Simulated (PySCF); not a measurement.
# From one method to the next for InCl

Starting from one script, swap the method and compare what comes out for InCl.

Computed with PySCF 2.14.0. Level: each script names its method and basis.

3 further runs of the same task are left out: 1 for a known fault of the program, 2 that didn't finish.

### 1 Where the work starts

InCl: 2 atoms, charge 0, spin multiplicity 1.

Bond lengths: In1–Cl2 2.360 Å.

### 2 Base script

Input file input.py:

```python
from pyscf import gto, dft

mol = gto.M(
    atom='In 0 0 0; Cl 0 0 2.36',
    basis='def2-svp',
    ecp={'In': 'def2-svp'},
    charge=0,
    spin=0,
    symmetry=True,
    verbose=4,
)
mf = dft.RKS(mol, xc='camb3lyp')
mf.kernel()
mf.dip_moment()
print('orbital energies (hartree):', mf.mo_energy[..., max(0, mol.nelec[1]-3):mol.nelec[0]+3].round(4))
```

Launch:

```console
$ python input.py
```

Log, shortened:

```text
[lines on the frontier levels of each cycle are left out]
PySCF version 2.14.0

[INPUT] verbose = 4
[INPUT] num. atoms = 2
[INPUT] num. electrons = 38
[INPUT] charge = 0
[INPUT] spin (= nelec alpha-beta = 2S) = 0
[INPUT] symmetry True subgroup None
[INPUT] Mole.unit = angstrom
[INPUT] Symbol           X                Y                Z      unit          X                Y                Z       unit  Magmom
[INPUT]  1 In     0.000000000000   0.000000000000   0.000000000000 AA    0.000000000000   0.000000000000   0.000000000000 Bohr   0.0
[INPUT]  2 Cl     0.000000000000   0.000000000000   2.360000000000 AA    0.000000000000   0.000000000000   4.459753653974 Bohr   0.0

nuclear repulsion = 80.0492645332373
point group symmetry = Coov
symmetry origin: [0.         0.         1.14872443]
symmetry axis x: [1. 0. 0.]
symmetry axis y: [0. 1. 0.]
symmetry axis z: [0. 0. 1.]
num. orbitals of irrep A1 = 18
num. orbitals of irrep E1x = 10
num. orbitals of irrep E1y = 10
num. orbitals of irrep E2x = 3
num. orbitals of irrep E2y = 3
number of shells = 18
number of NR pGTOs = 97
number of NR cGTOs = 44
basis = def2-svp
ecp = {'In': 'def2-svp'}

******** <class 'pyscf.dft.rks_symm.SymAdaptedRKS'> ********
method = SymAdaptedRKS
initial guess = minao
damping factor = 0
level_shift factor = 0
DIIS = <class 'pyscf.scf.diis.CDIIS'>
diis_start_cycle = 1
diis_space = 8
diis_damp = 0
SCF conv_tol = 1e-09
SCF conv_tol_grad = None
SCF max_cycles = 50
direct_scf = True
direct_scf_tol = 1e-13
XC library pyscf.dft.libxc version 7.0.0
    S. Lehtola, C. Steigemann, M. J.T. Oliveira, and M. A.L. Marques.,  SoftwareX 7, 1–5 (2018)
XC functionals = camb3lyp
    T. Yanai, D. P. Tew, and N. C. Handy.,  Chem. Phys. Lett. 393, 51 (2004)
radial grids:
    Treutler-Ahlrichs [JCP 102, 346 (1995); DOI:10.1063/1.469408] (M4) radial grids

becke partition: Becke, JCP 88, 2547 (1988); DOI:10.1063/1.454033
pruning grids: <function nwchem_prune>
grids dens level: 3
symmetrized grids: True
atomic radii adjust function: <function treutler_atomic_radii_adjust>
small_rho_cutoff = 0
Freeze 0 electrons in irreps []
    38 free electrons in irreps A1 E1x E1y E2x E2y
Set gradient conv threshold to 3.16228e-05
Initial guess from minao.
tot grids = 40760
init E= -629.167117769249
cycle= 1 E= -649.815666813146  delta_E= -20.6  |g|= 1.44  |ddm|=   12
cycle= 2 E= -650.077859580204  delta_E= -0.262  |g|= 0.99  |ddm|= 3.85
cycle= 3 E= -650.252088765245  delta_E= -0.174  |g|= 0.0701  |ddm|= 1.16
cycle= 4 E= -650.253153525318  delta_E= -0.00106  |g|= 0.033  |ddm|= 0.145
cycle= 5 E= -650.253463883306  delta_E= -0.00031  |g|= 0.00301  |ddm|= 0.048
cycle= 6 E= -650.253467717698  delta_E= -3.83e-06  |g|= 0.000495  |ddm|= 0.00701
cycle= 7 E= -650.253467855988  delta_E= -1.38e-07  |g|= 0.000164  |ddm|= 0.00152
cycle= 8 E= -650.25346787001  delta_E= -1.4e-08  |g|= 2.7e-05  |ddm|= 0.000374
cycle= 9 E= -650.253467871091  delta_E= -1.08e-09  |g|= 5.46e-06  |ddm|= 0.000122
cycle= 10 E= -650.253467871114  delta_E= -2.24e-11  |g|= 5.84e-07  |ddm|= 1.96e-05
Extra cycle  E= -650.253467871114  delta_E= -6.82e-13  |g|= 4.11e-07  |ddm|= 1.55e-06
converged SCF energy = -650.253467871114
Dipole moment(X, Y, Z, Debye):  0.00000,  0.00000, -2.70173
orbital energies (hartree): [-0.3499 -0.3499 -0.3032 -0.0282 -0.0282  0.0464]
```

Wall time 3.1 s (1 thread, shared host).

Base result: E(SCF) = -650.253468 Eh, 10 cycles, μ = 2.70 D.

The bond length is a typed value, not an optimised one.

### 3 Revpbe

Variant 1 changes functional: camb3lyp → revpbe.

Changes to input.py since step 2:

```diff
@@ -11,3 +11,3 @@
 )
-mf = dft.RKS(mol, xc='camb3lyp')
+mf = dft.RKS(mol, xc='revpbe')
 mf.kernel()
```

Launch:

```console
$ python input.py
```

Log, shortened:

```text
[lines on the frontier levels of each cycle are left out]
[... 46 set-up lines left out, the same as in an earlier log ...]
XC functionals = revpbe
    Y. Zhang and W. Yang.,  Phys. Rev. Lett. 80, 890 (1998)
    J. P. Perdew, K. Burke, and M. Ernzerhof.,  Phys. Rev. Lett. 77, 3865 (1996)
    J. P. Perdew, K. Burke, and M. Ernzerhof.,  Phys. Rev. Lett. 78, 1396 (1997)
[... 14 set-up lines left out, the same as in an earlier log ...]
init E= -629.442944568434
cycle= 1 E= -649.13027061262  delta_E= -19.7  |g|= 2.15  |ddm|= 12.3
cycle= 2 E= -647.878729061394  delta_E= 1.25  |g|= 3.47  |ddm|= 7.01
cycle= 3 E= -650.189255247425  delta_E= -2.31  |g|= 0.314  |ddm|=    4
cycle= 4 E= -650.136945449492  delta_E= 0.0523  |g|= 0.511  |ddm|= 1.12
cycle= 5 E= -650.23154137297  delta_E= -0.0946  |g|= 0.0503  |ddm|= 0.645
cycle= 6 E= -650.232309844581  delta_E= -0.000768  |g|= 0.0183  |ddm|= 0.105
cycle= 7 E= -650.232428114669  delta_E= -0.000118  |g|= 0.00166  |ddm|= 0.0235
cycle= 8 E= -650.232429494392  delta_E= -1.38e-06  |g|= 0.000147  |ddm|= 0.00346
cycle= 9 E= -650.232429502353  delta_E= -7.96e-09  |g|= 6.81e-06  |ddm|= 0.000318
cycle= 10 E= -650.232429502374  delta_E= -2.11e-11  |g|= 1.87e-06  |ddm|= 2.15e-05
Extra cycle  E= -650.23242950237  delta_E= 3.98e-12  |g|= 4.16e-06  |ddm|= 9.32e-06
converged SCF energy = -650.23242950237
Dipole moment(X, Y, Z, Debye):  0.00000,  0.00000, -2.51286
orbital energies (hartree): [-0.2521 -0.2521 -0.2223 -0.0797 -0.0797 -0.0052]
```

Wall time 1.9 s (1 thread, shared host).

Outcome: E(SCF) = -650.232430 Eh, 10 cycles, μ = 2.51 D.

### 4 Lc_wpbe

Variant 2 changes functional: camb3lyp → lc_wpbe.

Changes to input.py since step 2:

```diff
@@ -11,3 +11,3 @@
 )
-mf = dft.RKS(mol, xc='camb3lyp')
+mf = dft.RKS(mol, xc='lc_wpbe')
 mf.kernel()
```

Launch:

```console
$ python input.py
```

Log, shortened:

```text
[lines on the frontier levels of each cycle are left out]
[... 46 set-up lines left out, the same as in an earlier log ...]
XC functionals = lc_wpbe
    O. A. Vydrov and G. E. Scuseria.,  J. Chem. Phys. 125, 234109 (2006)
[... 14 set-up lines left out, the same as in an earlier log ...]
init E= -629.006740178296
cycle= 1 E= -649.786077608261  delta_E= -20.8  |g|= 1.36  |ddm|= 11.9
cycle= 2 E= -650.079303520335  delta_E= -0.293  |g|= 0.691  |ddm|= 3.02
cycle= 3 E= -650.15038136186  delta_E= -0.0711  |g|= 0.0384  |ddm|= 0.666
cycle= 4 E= -650.150930008079  delta_E= -0.000549  |g|= 0.0165  |ddm|= 0.116
cycle= 5 E= -650.151028200966  delta_E= -9.82e-05  |g|= 0.00315  |ddm|= 0.0375
cycle= 6 E= -650.151036600352  delta_E= -8.4e-06  |g|= 0.000754  |ddm|= 0.0165
cycle= 7 E= -650.151037180022  delta_E= -5.8e-07  |g|= 0.000195  |ddm|= 0.0039
cycle= 8 E= -650.151037220833  delta_E= -4.08e-08  |g|= 6.57e-05  |ddm|= 0.000633
cycle= 9 E= -650.151037226205  delta_E= -5.37e-09  |g|= 8.86e-06  |ddm|= 0.000276
cycle= 10 E= -650.151037226294  delta_E= -8.87e-11  |g|= 1.07e-06  |ddm|= 4.6e-05
Extra cycle  E= -650.151037226295  delta_E= -1.25e-12  |g|= 4.58e-07  |ddm|= 3.11e-06
converged SCF energy = -650.151037226295
Dipole moment(X, Y, Z, Debye):  0.00000,  0.00000, -2.85790
orbital energies (hartree): [-0.4059 -0.4059 -0.3461  0.0089  0.0089  0.0845]
```

Wall time 3.1 s (1 thread, shared host).

This run: E(SCF) = -650.151037 Eh, 10 cycles, μ = 2.86 D.

### 5 MP2 (RHF)

Variant 3 changes step after the SCF: none → mp2; SCF type: RKS → RHF; functional: camb3lyp → none (Hartree–Fock); frozen orbitals: none → 9.

Changes to input.py since step 2:

```diff
@@ -1,2 +1,2 @@
-from pyscf import gto, dft
+from pyscf import gto, scf, mp
 
@@ -11,4 +11,5 @@
 )
-mf = dft.RKS(mol, xc='camb3lyp')
+mf = scf.RHF(mol)
 mf.kernel()
+mp.MP2(mf, frozen=9).kernel()
 mf.dip_moment()
```

Launch:

```console
$ python input.py
```

Log, shortened:

```text
[lines on the frontier levels of each cycle are left out]
[... 30 set-up lines left out, the same as in an earlier log ...]
******** <class 'pyscf.scf.hf_symm.SymAdaptedRHF'> ********
method = SymAdaptedRHF
[... 16 set-up lines left out, the same as in an earlier log ...]
init E= -627.060330497365
cycle= 1 E= -648.378264669185  delta_E= -21.3  |g|= 1.09  |ddm|= 11.7
cycle= 2 E= -648.629056039386  delta_E= -0.251  |g|= 0.36  |ddm|=  2.7
cycle= 3 E= -648.645993131769  delta_E= -0.0169  |g|= 0.0243  |ddm|= 0.302
cycle= 4 E= -648.646376263054  delta_E= -0.000383  |g|= 0.00911  |ddm|= 0.107
cycle= 5 E= -648.646421187321  delta_E= -4.49e-05  |g|= 0.00292  |ddm|= 0.0272
cycle= 6 E= -648.646429575806  delta_E= -8.39e-06  |g|= 0.000514  |ddm|= 0.0179
cycle= 7 E= -648.646429826912  delta_E= -2.51e-07  |g|= 0.00018  |ddm|= 0.00172
cycle= 8 E= -648.646429864796  delta_E= -3.79e-08  |g|= 3.45e-05  |ddm|= 0.000648
cycle= 9 E= -648.646429865999  delta_E= -1.2e-09  |g|= 5.74e-06  |ddm|= 0.000118
cycle= 10 E= -648.646429866028  delta_E= -2.86e-11  |g|= 5.53e-07  |ddm|= 2.15e-05
Extra cycle  E= -648.646429866028  delta_E= -4.55e-13  |g|= 1.65e-07  |ddm|= 1.3e-06
converged SCF energy = -648.646429866028

******** <class 'pyscf.mp.mp2.RMP2'> ********
nocc = 10, nmo = 35
frozen orbitals 9
E(RMP2) = -648.840534864447  E_corr = -0.194104998418954
E(SCS-RMP2) = -648.835682523697  E_corr = -0.189252657669076
E_corr(same-spin) = -0.0503923158850019
E_corr(oppo-spin) = -0.143712682533952
Dipole moment(X, Y, Z, Debye):  0.00000,  0.00000, -2.83182
orbital energies (hartree): [-0.4226 -0.4226 -0.3297  0.027   0.027   0.1034]
```

Run time: 1 s. Hardware: 1 thread, shared host.

Outcome: E(SCF) = -648.646430 Eh, 10 cycles, E(MP2) − E(SCF) = -0.19410 Eh, μ = 2.83 D (of the SCF density).

### 6 Population analysis

Variant 4 changes step after the SCF: none → analyze.

Changes to input.py since step 2:

```diff
@@ -13,2 +13,3 @@
 mf.kernel()
+mf.mulliken_pop()
 mf.dip_moment()
```

Launch:

```console
$ python input.py
```

Log, shortened:

```text
[lines on the frontier levels of each cycle are left out]
[... 62 set-up lines left out, the same as in an earlier log ...]
init E= -629.167117769249
cycle= 1 E= -649.815666813146  delta_E= -20.6  |g|= 1.44  |ddm|=   12
cycle= 2 E= -650.077859580204  delta_E= -0.262  |g|= 0.99  |ddm|= 3.85
cycle= 3 E= -650.252088765245  delta_E= -0.174  |g|= 0.0701  |ddm|= 1.16
cycle= 4 E= -650.253153525318  delta_E= -0.00106  |g|= 0.033  |ddm|= 0.145
cycle= 5 E= -650.253463883306  delta_E= -0.00031  |g|= 0.00301  |ddm|= 0.048
cycle= 6 E= -650.253467717698  delta_E= -3.83e-06  |g|= 0.000495  |ddm|= 0.00701
cycle= 7 E= -650.253467855988  delta_E= -1.38e-07  |g|= 0.000164  |ddm|= 0.00152
cycle= 8 E= -650.25346787001  delta_E= -1.4e-08  |g|= 2.7e-05  |ddm|= 0.000374
cycle= 9 E= -650.253467871091  delta_E= -1.08e-09  |g|= 5.46e-06  |ddm|= 0.000122
cycle= 10 E= -650.253467871114  delta_E= -2.24e-11  |g|= 5.84e-07  |ddm|= 1.96e-05
Extra cycle  E= -650.253467871114  delta_E= -6.82e-13  |g|= 4.11e-07  |ddm|= 1.55e-06
converged SCF energy = -650.253467871114
 ** Mulliken pop  **
pop of  0 In 4s           2.60167
pop of  0 In 5s          -0.60053
pop of  0 In 6s           1.26842
pop of  0 In 7s           0.66254
pop of  0 In 4px          1.08344
pop of  0 In 4py          1.08344
pop of  0 In 4pz          1.07333
pop of  0 In 5px          0.91403
pop of  0 In 5py          0.91403
pop of  0 In 5pz          0.92771
pop of  0 In 6px          0.05167
pop of  0 In 6py          0.05167
pop of  0 In 6pz          0.34643
pop of  0 In 7px          0.05781
pop of  0 In 7py          0.05781
pop of  0 In 7pz          0.07443
pop of  0 In 4dxy         1.92776
pop of  0 In 4dyz         1.92913
pop of  0 In 4dz^2        1.93004
pop of  0 In 4dxz         1.92913
pop of  0 In 4dx2-y2      1.92776
pop of  0 In 5dxy         0.07223
pop of  0 In 5dyz         0.09610
pop of  0 In 5dz^2        0.09746
pop of  0 In 5dxz         0.09610
pop of  0 In 5dx2-y2      0.07223
pop of  1 Cl 1s           1.99941
pop of  1 Cl 2s           1.98422
pop of  1 Cl 3s           1.24299
pop of  1 Cl 4s           0.71540
pop of  1 Cl 2px          1.97722
pop of  1 Cl 2py          1.97722
pop of  1 Cl 2pz          1.97579
pop of  1 Cl 3px          0.72696
pop of  1 Cl 3py          0.72696
pop of  1 Cl 3pz          0.68858
pop of  1 Cl 4px          1.16194
pop of  1 Cl 4py          1.16194
pop of  1 Cl 4pz          1.00630
pop of  1 Cl 3dxy         0.00001
pop of  1 Cl 3dyz         0.00171
pop of  1 Cl 3dz^2        0.00582
pop of  1 Cl 3dxz         0.00171
pop of  1 Cl 3dx2-y2      0.00001
 ** Mulliken atomic charges  **
charge of    0In =      0.35419
charge of    1Cl =     -0.35419
Dipole moment(X, Y, Z, Debye):  0.00000,  0.00000, -2.70173
orbital energies (hartree): [-0.3499 -0.3499 -0.3032 -0.0282 -0.0282  0.0464]
```

It took 3 s on 1 thread, shared host.

This run: E(SCF) = -650.253468 Eh (no change), 10 cycles, μ = 2.70 D.

### 7 Side by side

```csv
run,E(SCF) (hartree),from base (eV),cycles,gap (eV),SCF dipole (D),after the SCF
base,-650.253468,0,10,7.48,2.70,n/a
revpbe,-650.232430,not comparable,10,3.88,2.51,n/a
lc_wpbe,-650.151037,not comparable,10,9.66,2.86,n/a
MP2 (RHF),-648.646430,not comparable,10,9.71,2.83,"MP2 correlation -5.282 eV, core frozen"
population analysis,-650.253468,0.0000,10,7.48,2.70,n/a
```

Wall time on 1 thread, shared host, start-up included: base 3.1 s; revpbe 1.9 s; lc_wpbe 3.1 s; MP2 (RHF) 1 s; population analysis 3 s.

Total energies of different functionals can't be compared with each other; differences within one functional can.
